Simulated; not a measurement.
# MgCdS2 (P4/mmm): equation of state

How stiff is MgCdS2 in PBEsol, and what volume does it want? The cell is scaled to several volumes.

Program: an electronic-structure code. These are calculated values, not measurements. Logs are shortened: lines on timing, memory, paths and dates and some standing lists are left out, and cuts for length are marked.

## 1. The structure

It takes space group P4/mmm (No. 123, tetragonal). Conventional cell: a = 3.808 Å, b = 3.808 Å, c = 5.386 Å, α = 90.00°, β = 90.00°, γ = 90.00°. Cd (site symmetry 4/mmm) is surrounded by 6 S at 2.69 Å. S (site symmetry 4/mmm) has 4 Cd at 2.69 Å and 2 Mg at 2.69 Å as nearest neighbours. S (site symmetry 4/mmm) is surrounded by 4 Mg at 2.69 Å and 2 Cd at 2.69 Å. Mg (site symmetry 4/mmm) has 6 S at 2.69 Å as nearest neighbours.

The cell comes from a database or a generator and needn't be the stable form of this composition.

## 2. Equation of state, PBEsol

Potentials or basis: all-electron LAPW, scalar-relativistic.

No new run: the results of the series are fitted here.

What came out:

* Equilibrium volume: 18.71 Å³/atom
* Bulk modulus at fixed shape and positions: 82 GPa
* Pressure derivative of the bulk modulus: 4.5

Energy against volume, from the lowest point:
| volume (Å³/atom) | energy (meV/atom) |
| --- | --- |
| 18.350 | 1.83 |
| 18.740 | 0.00 |
| 19.131 | 2.29 |
| 19.521 | 8.27 |
| 19.911 | 17.53 |
| 20.302 | 29.72 |
| 20.692 | 44.52 |

Caveat: the cell was scaled at fixed shape and fractional positions, which overstates the stiffness of a crystal with free parameters, most of all of layers and chains.

The PBEsol equation of state behind this (4 atoms in its input) took 74 s on 2 threads of Arm Neoverse V1. The host was shared, and the program was a development build.
